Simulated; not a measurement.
The system is TePb2Se.

```
CELL_PARAMETERS angstrom
2.24710 1.29736 7.33500
-2.24710 1.29736 7.33500
0.00000 -2.59473 7.33500
ATOMIC_POSITIONS crystal
Pb 0.25530 0.25530 0.25530
Pb 0.74470 0.74470 0.74470
Te 0.50000 0.50000 0.50000
Se 0.00000 0.00000 0.00000
```

The cell comes from a database or a generator and needn't be the stable form of this composition.

```yaml
Program: an electronic-structure code
Task: single point
Functional: PBE
Potentials_or_basis: built-in PAW
Cutoff: "420 eV (not typed: the program's choice for these potentials)"
k_mesh: 7 × 7 × 7
Occupations: fermi-dirac, width 0.05 eV
Spin: no spin polarisation
```

On this cell: pressure 0.8 GPa; largest force 0.014 eV/Å; band gap on the k mesh 0.65 eV, direct.

The same run follows on a disturbed copy (atoms moved at random, drawn with an rms of 0.05 Å):

```
CELL_PARAMETERS angstrom
2.24710 1.29736 7.33500
-2.24710 1.29736 7.33500
0.00000 -2.59473 7.33500
ATOMIC_POSITIONS crystal
Pb 0.25488 0.25766 0.25184
Pb 0.74845 0.72727 0.76229
Te 0.49762 0.49894 0.50886
Se 0.01219 0.99465 0.99652
```

**Question.** What changes?

**Answer.** The energy moves by +3.0 meV/atom; pressure 0.8 GPa; largest force 0.187 eV/Å; band gap on the k mesh 0.65 eV, direct.

Forces in eV/Å, atoms in the order of the input:
```
Pb   0.047 -0.090  0.157
Pb  -0.058  0.075 -0.130
Te   0.085  0.096 -0.062
Se  -0.074 -0.080  0.035
```

Stress tensor (GPa, compression positive):
```
 0.72  0.04  0.03
 0.04  0.88 -0.07
 0.03 -0.07  0.89
```

Caveats: odd divisions of the mesh miss points on the zone boundary, where band edges often lie, so the gap on the mesh can be too wide; spin-orbit coupling is left out, which as a rule narrows the gap of such compounds by several tenths of an eV.

A k mesh can miss the band edges.

Time and hardware: of two timed runs behind this (PBE single point; inputs of 4 atoms), the shorter took 5.1 s of wall time and the longer 47 s, on 2 threads of Arm Neoverse V2. Launch command: `dft run input.yaml --threads 2 --pin off --max-ram 5120MiB --backend cpu --events-out ev --progress --plain --runs-dir out`. The hosts were shared, so the times are rough. The program was a development build.
